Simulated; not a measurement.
# BIr4: one candidate of a structure search, part 2 of 2

Where does this trial cell of BIr4 go when cell and atoms are let free?

DFT PBE, scalar-relativistic, plane waves, PAW. The steps go on from the part before.

### Step 4. Final relaxation

The end of the coarse run is made exact in the group found at a tolerance of 0.06 Å and reduced to its primitive cell.

input.yaml

```yaml
crystal:
  lattice:
    - [4.0858534525, 0.0, 0.0]
    - [0.0, 4.0858534525, 0.0]
    - [0.0, 0.0, 4.0858534525]
  atoms:
    - { symbol: B, position: [0.0, 0.0, 0.0] }
    - { symbol: Ir, position: [0.5, 0.0, 0.0] }
    - { symbol: Ir, position: [0.0, 0.5, 0.0] }
    - { symbol: Ir, position: [0.0, 0.0, 0.5] }
    - { symbol: Ir, position: [0.5, 0.5, 0.5] }
basis:
  ecutwfc: 420
kpoints:
  mp_grid: { grid: [10, 10, 10] }
hamiltonian:
  xc: pbe
scf:
  occupations: { method: gaussian, width: 0.1 }
output:
  forces: true
  stress: true
  eigenvalues: true
  write_density: true
  write_potential: true
  elf: true
  volumetric_format: npy
relax:
  adjacent_minimum: "off"
  f_tol: 0.01
  max_steps: 80
  cell: { stress_tol: 0.05 }
```

Run with:

```
$ dft run input.yaml --threads 1 --pin off --max-ram 2048MiB --backend cpu --events-out ev --progress --plain --runs-dir out
```

Standard output:

```text
Warning: RAYON_NUM_THREADS=1 ignored (pool sized by the plan → 1); use --threads N
[... 9 set-up lines as earlier in the session ...]
Crystal: 5 atoms, lattice volume = 68.210 Å³
Basis set: ecut = 420 eV, 1357 PW (Γ), exchange–correlation on 60×60×60 points (8 copies of the dense FFT grid, shifted against one another)
Bands: 43, of which v1, the nominal top of the filled ones, is band 36 counted from 1 (35 counted from 0)
[... 1 set-up line as earlier in the session ...]
Space group: Pm-3m (ITA 221), of the structure as read, at distance tolerance 4.1e-5 Å
k-points: 56 of 1000
[... 8 set-up lines as earlier in the session ...]
SCF iter   1: F=—  HF=-47895.302521 eV  |F-HF|=—  |Δ(HF+E_count)|=         —  Δρ=1.12e-2  dr2=9.39e-2  ethr=1.77e-3  ⟨swp⟩=5.6  Hψ=8309  notcnv=0
preconditioner: auto → Kerker (q_TF=auto, 2.747 Å⁻¹)  [metal: Δε(μ)=0.014 eV  Ē_g=6.962 eV  σ=0.100 eV  W_gap=0.08  n_scr=26 (ndim 8)  ℏωp=28.1 eV  f_vac=0.000  D(μ)=6.27/eV (n_scr^D=80)]
SCF iter   2: F=—  HF=-47895.296118 eV  |F-HF|=—  |Δ(HF+E_count)|=   6.40e-3  Δρ=5.37e-3  dr2=2.17e-2  ethr=1.32e-4  ⟨swp⟩=1.0  Hψ=2856  notcnv=0
SCF iter   3: F=—  HF=-47895.294722 eV  |F-HF|=—  |Δ(HF+E_count)|=   1.40e-3  Δρ=6.18e-4  dr2=1.16e-4  ethr=3.05e-5  ⟨swp⟩=1.5  Hψ=2472  notcnv=0
SCF iter   4: F=—  HF=-47895.294774 eV  |F-HF|=—  |Δ(HF+E_count)|=   5.21e-5  Δρ=1.03e-4  dr2=8.66e-6  ethr=1.64e-7  ⟨swp⟩=2.2  Hψ=3492  notcnv=0
SCF iter   5: F=—  HF=-47895.294754 eV  |F-HF|=—  |Δ(HF+E_count)|=   2.06e-5  Δρ=2.31e-5  dr2=4.34e-7  ethr=1.22e-8  ⟨swp⟩=1.9  Hψ=2629  notcnv=0
SCF iter   6: F=-47895.294754 eV  HF=-47895.294754 eV  |F-HF|=1.24e-8  |Δ(HF+E_count)|=   8.36e-9  Δρ=6.20e-6  dr2=3.10e-8  ethr=1.41e-10  ⟨swp⟩=10.8  Hψ=13904  notcnv=0
SCF 1 converged in 6 iterations: F = -47895.294754 eV  dr2 = 3.10e-8
relax step   1: F+E_penalty+E_count = -47895.29475359 eV  Δ(F+E_penalty+E_count) = +0.000e0 eV  max|allowed force component| = 1.726e-29 eV/Å  Δτ_max = 0.0000 Å  P = +0.120 GPa  Ω = 68.210 Å³  (6 SCF iters, dr2 threshold 1.00e-7 eV, accepted)
Crystal: 5 atoms, lattice volume = 68.260 Å³
[... 2 set-up lines as earlier in the session ...]
iter 1 solved again at ethr=2.01e-8 eV; its pass at ethr=3.10e-3 eV (dr2=1.43e-5 eV) is discarded
SCF iter   1: F=—  HF=-47895.294751 eV  |F-HF|=—  |Δ(HF+E_count)|=         —  Δρ=1.10e-4  dr2=1.46e-5  ethr=2.01e-8  ⟨swp⟩=2.5  Hψ=9535  notcnv=0
preconditioner: auto → Kerker (q_TF=auto, 2.746 Å⁻¹)  [metal: Δε(μ)=0.039 eV  Ē_g=6.949 eV  σ=0.100 eV  W_gap=0.21  n_scr=26 (ndim 8)  ℏωp=28.1 eV  f_vac=0.000  D(μ)=6.59/eV (n_scr^D=80)]
SCF iter   2: F=—  HF=-47895.294727 eV  |F-HF|=—  |Δ(HF+E_count)|=   2.37e-5  Δρ=6.27e-5  dr2=5.17e-6  ethr=2.01e-8  ⟨swp⟩=1.8  Hψ=2452  notcnv=0
SCF iter   3: F=—  HF=-47895.294726 eV  |F-HF|=—  |Δ(HF+E_count)|=   1.38e-6  Δρ=8.44e-6  dr2=9.35e-8  ethr=7.28e-9  ⟨swp⟩=2.0  Hψ=2989  notcnv=0
iter 4 did not close the SCF: its close was put off for the readings that it lacked (scf_convergence_deferred on its scf_iter line)
SCF iter   4: F=-47895.294726 eV  HF=-47895.294726 eV  |F-HF|=8.80e-10  |Δ(HF+E_count)|=   1.97e-8  Δρ=1.65e-6  dr2=1.90e-9  ethr=1.32e-10  ⟨swp⟩=2.1  Hψ=3401  notcnv=0
iter 5 did not close the SCF: its close was put off for the readings that it lacked (scf_convergence_deferred on its scf_iter line)
SCF iter   5: F=-47895.294726 eV  HF=-47895.294726 eV  |F-HF|=2.91e-11  |Δ(HF+E_count)|=  2.40e-10  Δρ=3.97e-7  dr2=1.42e-10  ethr=2.67e-12  ⟨swp⟩=2.0  Hψ=3263  notcnv=0
SCF iter   6: F=-47895.294726 eV  HF=-47895.294726 eV  |F-HF|=1.46e-11  |Δ(HF+E_count)|=    0.00e0  Δρ=7.53e-8  dr2=3.42e-12  ethr=1.00e-12  ⟨swp⟩=4.5  Hψ=10182  notcnv=0
SCF 2 converged in 6 iterations: F = -47895.294726 eV  dr2 = 3.42e-12
relax step   2: F+E_penalty+E_count = -47895.29472599 eV  Δ(F+E_penalty+E_count) = +2.760e-5 eV  max|allowed force component| = 2.445e-29 eV/Å  Δτ_max = 0.0000 Å  P = -0.088 GPa  Ω = 68.260 Å³  energy of the carried Pulay correction = -3.253e-5 eV  (6 SCF iters, accepted)
Crystal: 5 atoms, lattice volume = 68.239 Å³
iter 1 solved again at ethr=3.44e-9 eV; its pass at ethr=3.10e-3 eV (dr2=2.44e-6 eV) is discarded
SCF iter   1: F=—  HF=-47895.294767 eV  |F-HF|=—  |Δ(HF+E_count)|=         —  Δρ=4.59e-5  dr2=2.49e-6  ethr=3.44e-9  ⟨swp⟩=2.3  Hψ=9528  notcnv=0
preconditioner: auto → Kerker (q_TF=auto, 2.746 Å⁻¹)  [metal: Δε(μ)=0.039 eV  Ē_g=6.952 eV  σ=0.100 eV  W_gap=0.21  n_scr=26 (ndim 8)  ℏωp=28.1 eV  f_vac=0.000  D(μ)=6.58/eV (n_scr^D=80)]
SCF iter   2: F=—  HF=-47895.294746 eV  |F-HF|=—  |Δ(HF+E_count)|=   2.15e-5  Δρ=2.59e-5  dr2=8.71e-7  ethr=3.44e-9  ⟨swp⟩=1.9  Hψ=2461  notcnv=0
iter 3 did not close the SCF: its close was put off for the readings that it lacked (scf_convergence_deferred on its scf_iter line)
SCF iter   3: F=-47895.294746 eV  HF=-47895.294746 eV  |F-HF|=1.23e-8  |Δ(HF+E_count)|=   2.33e-7  Δρ=3.27e-6  dr2=1.50e-8  ethr=1.23e-9  ⟨swp⟩=2.0  Hψ=2993  notcnv=0
iter 4 did not close the SCF: its close was put off for the readings that it lacked (scf_convergence_deferred on its scf_iter line)
SCF iter   4: F=-47895.294746 eV  HF=-47895.294746 eV  |F-HF|=1.31e-10  |Δ(HF+E_count)|=   3.29e-9  Δρ=6.36e-7  dr2=2.58e-10  ethr=2.11e-11  ⟨swp⟩=2.0  Hψ=3400  notcnv=0
iter 5 did not close the SCF: its close was put off for the readings that it lacked (scf_convergence_deferred on its scf_iter line)
SCF iter   5: F=-47895.294746 eV  HF=-47895.294746 eV  |F-HF|=1.46e-11  |Δ(HF+E_count)|=  5.09e-11  Δρ=1.31e-7  dr2=1.86e-11  ethr=1.00e-12  ⟨swp⟩=1.3  Hψ=2441  notcnv=0
SCF iter   6: F=-47895.294746 eV  HF=-47895.294746 eV  |F-HF|=2.18e-11  |Δ(HF+E_count)|=  1.46e-11  Δρ=3.47e-8  dr2=8.63e-13  ethr=1.00e-12  ⟨swp⟩=4.1  Hψ=10062  notcnv=0
SCF 3 converged in 6 iterations: F = -47895.294746 eV  dr2 = 8.63e-13
relax step   3: F+E_penalty+E_count = -47895.29474560 eV  Δ(F+E_penalty+E_count) = -1.961e-5 eV  max|allowed force component| = 7.026e-29 eV/Å  Δτ_max = 0.0000 Å  P = -0.000 GPa  Ω = 68.239 Å³  energy of the carried Pulay correction = -1.876e-5 eV  (6 SCF iters, accepted)
[... 1 set-up line as earlier in the session ...]
iter 1 solved again at ethr=1.97e-7 eV; its pass at ethr=3.10e-3 eV (dr2=1.40e-4 eV) is discarded
SCF iter   1: F=—  HF=-47895.294783 eV  |F-HF|=—  |Δ(HF+E_count)|=         —  Δρ=1.47e-6  dr2=6.87e-10  ethr=1.97e-7  ⟨swp⟩=3.1  Hψ=13656  notcnv=0
eigensolver tolerance schedule: the retry pair's looser diagonalisation over-reported the residual by 203447.19 of it (diagonalisation noise at an unbounded share of the residual, at the tolerance the schedule requests for it); recorded, not acted on — ethr = c·dr2/N_el stays at c = 1.0e-1
SCF iter   2: F=—  HF=-47895.294766 eV  |F-HF|=—  |Δ(HF+E_count)|=   1.68e-5  Δρ=9.32e-7  dr2=1.40e-10  ethr=1.00e-12  ⟨swp⟩=4.0  Hψ=6857  notcnv=0
SCF iter   3: F=—  HF=-47895.294766 eV  |F-HF|=—  |Δ(HF+E_count)|=    0.00e0  Δρ=5.30e-7  dr2=5.01e-11  ethr=1.00e-12  ⟨swp⟩=1.0  Hψ=2408  notcnv=0
iter 4 did not close the SCF: its close was put off for the readings that it lacked (scf_convergence_deferred on its scf_iter line)
SCF iter   4: F=-47895.294766 eV  HF=-47895.294766 eV  |F-HF|=2.18e-11  |Δ(HF+E_count)|=    0.00e0  Δρ=5.91e-8  dr2=2.33e-12  ethr=1.00e-12  ⟨swp⟩=1.0  Hψ=2408  notcnv=0
iter 5 did not close the SCF: its close was put off for the readings that it lacked (scf_convergence_deferred on its scf_iter line)
SCF iter   5: F=-47895.294766 eV  HF=-47895.294766 eV  |F-HF|=1.46e-11  |Δ(HF+E_count)|=    0.00e0  Δρ=3.04e-8  dr2=6.10e-13  ethr=1.00e-12  ⟨swp⟩=1.0  Hψ=2408  notcnv=0
iter 6 did not close the SCF: its close was put off for the readings that it lacked (scf_convergence_deferred on its scf_iter line)
SCF iter   6: F=-47895.294766 eV  HF=-47895.294766 eV  |F-HF|=7.28e-12  |Δ(HF+E_count)|=  7.28e-12  Δρ=1.29e-8  dr2=9.10e-14  ethr=1.00e-12  ⟨swp⟩=1.0  Hψ=2408  notcnv=0
iter 7 did not close the SCF: its close was put off for the readings that it lacked (scf_convergence_deferred on its scf_iter line)
SCF iter   7: F=-47895.294766 eV  HF=-47895.294766 eV  |F-HF|=7.28e-12  |Δ(HF+E_count)|=  7.28e-12  Δρ=1.70e-9  dr2=1.50e-15  ethr=1.00e-12  ⟨swp⟩=1.0  Hψ=2408  notcnv=0
SCF iter   8: F=-47895.294766 eV  HF=-47895.294766 eV  |F-HF|=1.46e-11  |Δ(HF+E_count)|=    0.00e0  Δρ=4.95e-10  dr2=1.32e-16  ethr=1.00e-12  ⟨swp⟩=1.8  Hψ=5383  notcnv=0
SCF 4 converged in 8 iterations: F = -47895.294766 eV  dr2 = 1.32e-16
relax step   4: F+E_penalty+E_count = -47895.29476582 eV  Δ(F+E_penalty+E_count) = -2.023e-5 eV  max|allowed force component| = 2.087e-28 eV/Å  Δτ_max = 0.0000 Å  P = -0.000 GPa  Ω = 68.239 Å³  stress off target by 3.66e-4 GPa  SCF on the basis re-selected at this cell (its energy is not comparable with the rows above)  (8 SCF iters)
basis re-selected at this cell: Δ(F+E_penalty+E_count) = -2.023e-5 eV, ΔP = -0.000 GPa vs the last step (what re-selecting the basis moved, of the pressure what is left beyond the Pulay correction that the steps carried, after the strain that the cell walked since its last selection, with what the two solves' SCF thresholds leave and, on support functions, any second-order correction that the steps lacked; it is no measure of the basis error at this ecutwfc). This SCF's stress stands 3.66e-4 GPa from its target on what of the cell is left free (relax.cell.stress_tol is 5.00e-2 GPa) and its largest allowed force component is 2.09e-28 eV/Å (relax.f_tol is 1.00e-2 eV/Å): within both
SCF converged after 8 iterations
Free energy (F): -47895.294766 eV
Harris-Foulkes:  -47895.294766 eV  (|F-HF|=1.46e-11)
Internal energy: -47895.261849 eV  (E = F + TS)
E sigma→0 (E₀):  -47895.278307 eV
Entropy (-TS):   -0.032917 eV (-6.583 meV/atom)
Fermi energy:    21.902620 eV
--- Per-component energies (eV) ---
  E_band       = -524.186806
  E_kinetic    = 2542.337526
  E_local      = -4971.157574  (includes V_loc(G=0)·N_el)
  E_nonlocal   = 304.026560
  E_hartree    = 1883.939135
  E_xc         = -1102.386103
  E_vxc        = -1236.154341  (∫ρ·V_xc dr)
  E_paw        = -36973.015436  (= ΣΔE_a)
  E_vpaw       = -931.117546  (= ΣTr[D̂ρ^β])
  E_aug_tail   = 0.000299  (compensation charges beyond the density's cutoff)
  E_ewald      = -9579.006255
  E_smearing   = -0.032917  (= −TS)
  E_closure    = 0.000000  (closes the sum)
  Σ components = -47895.294766   (vs F -47895.294766, Δ=0.00e0)
--- Forces (eV/Å), atoms counted from 1 ---
  atom   1  B      0.00000000    -0.00000000     0.00000000
  atom   2  Ir     0.00000000    -0.00000000    -0.00000000
  atom   3  Ir     0.00000000     0.00000000     0.00000000
  atom   4  Ir     0.00000000     0.00000000     0.00000000
  atom   5  Ir     0.00000000     0.00000000     0.00000000
  max |Σ_I F_I| component: 4.71e-28 eV/Å
--- Stress (GPa, compression-positive) ---
       -0.000366      -0.000000      -0.000000
       -0.000000      -0.000366       0.000000
       -0.000000       0.000000      -0.000366
  P = ⅓ Tr σ = -0.0004 GPa (-0.004 kbar)
--- Band table (eV; the first three rows and the last of 56) ---
  k-point 0: bands = ["-70.7142", "-70.6856", "-70.6856", "-69.9940", "-27.9290", "-27.9290", "-27.9290", "-27.4590", "-27.4590", "-27.4590", "-27.4408", "-27.4408", "-27.4408", "-26.8373", "-26.8373", "-26.8373", "9.1110", "13.7064", "15.6994", "15.6994", "15.6994", "15.7283", "15.7283", "18.5774", "18.5774", "18.5774", "19.8475", "19.8475", "19.8475", "20.0198", "20.0198", "22.0532", "22.0532", "22.2822", "22.3854", "22.3854", "22.3854", "22.9763", "22.9763", "22.9763", "26.9839", "26.9839", "26.9839"]
  k-point 1: bands = ["-70.7136", "-70.6862", "-70.6856", "-69.9940", "-27.9266", "-27.9266", "-27.9245", "-27.4612", "-27.4594", "-27.4594", "-27.4417", "-27.4417", "-27.4411", "-26.8403", "-26.8386", "-26.8386", "9.2090", "13.8020", "15.7480", "15.7529", "15.7529", "15.7767", "15.8230", "18.4943", "18.6160", "18.6160", "18.7804", "19.6235", "19.6235", "20.0416", "20.5125", "21.9948", "22.0373", "22.1776", "22.3857", "22.5089", "22.5089", "22.8257", "22.8257", "22.9767", "26.6913", "27.2665", "27.2665"]
  k-point 2: bands = ["-70.7117", "-70.6880", "-70.6856", "-69.9941", "-27.9202", "-27.9202", "-27.9124", "-27.4675", "-27.4622", "-27.4622", "-27.4423", "-27.4423", "-27.4418", "-26.8482", "-26.8420", "-26.8420", "9.4913", "14.0694", "15.8813", "15.8896", "15.9108", "15.9108", "16.0942", "17.5007", "18.2645", "18.6604", "18.6604", "19.2076", "19.2076", "20.0990", "20.4105", "21.7088", "21.7136", "22.0004", "22.0466", "22.0466", "22.3865", "22.9779", "23.1843", "23.1843", "26.6604", "27.9273", "27.9273"]
  k-point 55: bands = ["-70.6950", "-70.6950", "-70.6950", "-69.9943", "-28.1426", "-27.7416", "-27.7416", "-27.6148", "-27.6148", "-27.6148", "-27.3459", "-27.3459", "-27.3459", "-26.8326", "-26.8326", "-26.8326", "13.0529", "13.0529", "13.0529", "14.8208", "15.3428", "17.1672", "17.1672", "17.1672", "18.4469", "18.4469", "18.4469", "18.9311", "18.9311", "21.2409", "21.2409", "21.2409", "21.8686", "21.8686", "21.8686", "22.0890", "22.0890", "22.0890", "22.5121", "22.5121", "26.1437", "26.1437", "26.1437"]
--- Relaxed structure (3 steps of the walk, 3 accepted, 1 SCFs on fresh bases) ---
  F+E_penalty+E_count = -47895.29476582 eV   max|allowed force component| = 2.087e-28 eV/Å   (the final SCF, on the basis selected at the relaxed cell)
  cell:  # Å, volume = 68.2388 Å³
    - [4.086427751650132, 0.0, 0.0]
    - [0.0, 4.086427751650132, 6.419766481290785e-35]
    - [0.0, 6.419766481290785e-35, 4.086427751650132]
  atoms:
    - { symbol: B, position: [1.1661383571161774e-37, -1.611112205256085e-38, -1.3809533187041684e-38] }
    - { symbol: Ir, position: [0.49999999999999994, 4.718257170455951e-38, 5.370374015495847e-39] }
    - { symbol: Ir, position: [-6.137570316029775e-39, 0.49999999999999994, 5.370374017282622e-39] }
    - { symbol: Ir, position: [-6.137570317816043e-39, -6.521168420033442e-39, 0.49999999999999994] }
    - { symbol: Ir, position: [0.49999999999999994, 0.49999999999999994, 0.49999999999999994] }
```

Wall time 27 s (1 thread of Intel Xeon 6975P-C (Granite Rapids), shared host); peak memory 0.46 GiB.

Relaxation path:

```
step  E - E(step 1) (eV/cell)  largest force component (eV/Å)  pressure (GPa)  volume (Å³)
   1                   0.0000                          0.0000            0.12        68.21
   2                   0.0000                          0.0000           -0.09        68.26
   3                   0.0000                          0.0000            0.00        68.24
   4                   0.0000                          0.0000            0.00        68.24
```

Step 1 is the start. Step 4 repeats the geometry before it on a plane-wave basis chosen anew for that cell, so its energy need not be comparable with the rows above.

|  | before | after | change |
| --- | --- | --- | --- |
| a (Å) | 4.086 | 4.086 | 0.0 % |
| b (Å) | 4.086 | 4.086 | 0.0 % |
| c (Å) | 4.086 | 4.086 | 0.0 % |
| volume (Å³/atom) | 13.64 | 13.65 | 0.0 % |
| shortest distance (Å) | 2.043 | 2.043 | 0.0 % |
| space group (0.01 Å) | Pm-3m | Pm-3m | same |

The run keeps the 48 symmetry operations of the start, so it could not have lowered the symmetry.

Density in a lattice plane of the grid's cell (edges 4.09 and 4.09 Å, at 0.000 of the third edge), which holds B and Ir.

Ten even steps from ' ' (0.12 e/Å³) to '@' (8.98 e/Å³):
```
              ..--**%%@@@@@@%%**--..            
              ..::==**##%%##**==::..            
                ..::--==++==--::..              
                    ....::....                  
..                                              
::::....                                  ....::
++==--::..                              ..::--==
%%##**==::..                          ..::==**##
@@@@%%**--..                          ..--**%%@@
@@@@@@**==..                          ..==**@@@@
@@@@%%**--..                          ..--**%%@@
%%##**==::..                          ..::==**##
++==--::..                              ..::--==
::::....                                  ....::
..                                              
                    ....::....                  
                ..::--==++==--::..              
              ..::==**##%%##**==::..            
              ..--**%%@@@@@@%%**--..            
            ....--**@@@@@@@@@@**--....          
```
Columns run along the first of these edges and rows up along the second, over one cell in 24 and 20 even steps from the bottom left corner. Atoms in the plane (fractional): B at (0.00, 1.00), Ir at (0.50, 0.00), Ir at (1.00, 0.50).

ELF in the same plane.

Ten even steps from '0' (0.01) to '9' (0.68):
```
003787558997679985578730
346886547999999974568864
888876445789998754467888
777765444567776544456777
555444444444444444444455
665444444333333344444456
998654443333333334445689
999975433322222333457999
679986433222122233468997
469997433221112233479996
679986433222122233468997
999975433322222333457999
998654443333333334445689
665444444333333344444456
555444444444444444444455
777765444567776544456777
888876445789998754467888
346886547999999974568864
003787558997679985578730
002687568986468986578620
```
Columns run along the first of these edges and rows up along the second, over one cell in 24 and 20 even steps from the bottom left corner. Atoms in the plane (fractional): B at (0.00, 1.00), Ir at (0.50, 0.00), Ir at (1.00, 0.50).

Both are smooth fields of the valence electrons: close to the nuclei they are not physical.

Outside the cores ELF peaks at 0.60 in the shell around B, 0.7 Å from B.

### Step 5. A further run, with the input changed

input.yaml

```yaml
crystal:
  lattice:
    - [4.0864277517, 0.0, 0.0]
    - [0.0, 4.0864277517, 0.0]
    - [0.0, 0.0, 4.0864277517]
  atoms:
    - { symbol: B, position: [0.0, 0.0, 0.0] }
    - { symbol: Ir, position: [0.5, 0.0, 0.0] }
    - { symbol: Ir, position: [0.0, 0.5, 0.0] }
    - { symbol: Ir, position: [0.0, 0.0, 0.5] }
    - { symbol: Ir, position: [0.5, 0.5, 0.5] }
basis:
  ecutwfc: 420
  ecutrho_ratio: 1
kpoints:
  mp_grid: { grid: [10, 10, 10] }
hamiltonian:
  xc: pbe
scf:
  occupations: { method: gaussian, width: 0.1 }
  max_iter: 60
output:
  forces: true
  eigenvalues: true
  stress: true
```

Run with:

```
$ dft run input.yaml --threads 1 --pin off --max-ram 2048MiB --backend cpu --events-out ev --progress --plain --runs-dir out
```

Standard output, shortened:

```text
Warning: basis.ecutrho_ratio = 1 (ecutrho = 420 eV) is below the records' recommended 1680 eV
settings of this run that can trade accuracy for cost: basis.ecutrho_ratio < 4. Do not mix this run's numbers with those of runs without the same settings; the input reference describes each key
Warning: RAYON_NUM_THREADS=1 ignored (pool sized by the plan → 1); use --threads N
[...]
[... 4 set-up lines as earlier in the session ...]
[...]
Crystal: 5 atoms, lattice volume = 68.239 Å³
Basis set: ecut = 420 eV, 1357 PW (Γ), exchange–correlation on 40×40×40 points (8 copies of the dense FFT grid, shifted against one another)
Bands: 43, of which v1, the nominal top of the filled ones, is band 36 counted from 1 (35 counted from 0)
[... 1 set-up line as earlier in the session ...]
[...]
SCF converged after 7 iterations
Free energy (F): -47896.085679 eV
[...]
E sigma→0 (E₀):  -47896.069331 eV
Entropy (-TS):   -0.032696 eV (-6.539 meV/atom)
Fermi energy:    21.934502 eV
[...]
--- Forces (eV/Å), atoms counted from 1 ---
  atom   1  B     -0.00000000     0.00000000     0.00000000
  atom   2  Ir     0.00000000     0.00000000     0.00000000
  atom   3  Ir     0.00000000     0.00000000     0.00000000
  atom   4  Ir     0.00000000     0.00000000     0.00000000
  atom   5  Ir    -0.00000000     0.00000000    -0.00000000
[...]
--- Stress (GPa, compression-positive) ---
       11.356641      -0.000000      -0.000000
       -0.000000      11.356641       0.000000
        0.000000       0.000000      11.356641
  P = ⅓ Tr σ = 11.3566 GPa (113.566 kbar)
--- Band table (eV; the first three rows and the last of 56) ---
[...]
settings of this run that can trade accuracy for cost: basis.ecutrho_ratio < 4. Do not mix this run's numbers with those of runs without the same settings; the input reference describes each key
```

It took 8.3 s on 1 thread of Intel Xeon 6975P-C (Granite Rapids), shared host; peak memory 0.43 GiB.

### Step 6. A look at that input

The run converged and reported no error, with warnings (cutoff below recommended). Its log warns: «basis.ecutrho_ratio = 1 (ecutrho = 420 eV) is below the records' recommended 1680 eV»

The suspect setting: basis.ecutrho_ratio is 1. The density grid can't hold the products of the orbitals.

To undo it: delete basis.ecutrho_ratio (the default then holds).

```tsv
run	ending	energy change	pressure (GPa)	gap (eV)	force (eV/Å)	cycles	time
step 4	converged	0	0.0	0.00	0.00	-	27 s
altered	converged	-158.2 meV/atom	11.4	0.00	0.00	7	8.3 s
```

Changing the numerical grids moves the energy by -158.2 meV/atom, and the pressure goes from 0.0 to 11.4 GPa. The log warns that the cutoff is under what these potentials recommend, so the shift holds truncation error.

### Step 7. What came out

This closing draws on all 2 parts. Changes of volume or cell count from the first structure of part 1.

```
                              quantity                                                                      value
symmetry at the end (tolerance 0.05 Å)                                                space group Pm-3m (No. 221)
                     conventional cell  a = 4.086 Å, b = 4.086 Å, c = 4.086 Å, α = 90.00°, β = 90.00°, γ = 90.00°
                                volume                                                              13.65 Å³/atom
              energy over the elements                                                              +0.38 eV/atom
                       gap on the mesh                                                               none (metal)
```

**Reading.** The space group Pm-3m (No. 221) is kept, and the volume per atom grows by 7.9 % from the first guess. With a positive formation energy it can't be a ground state. No finished test with a distortion of lower symmetry is shown, so the end may be a saddle point. Spin-orbit coupling is left out for Ir.
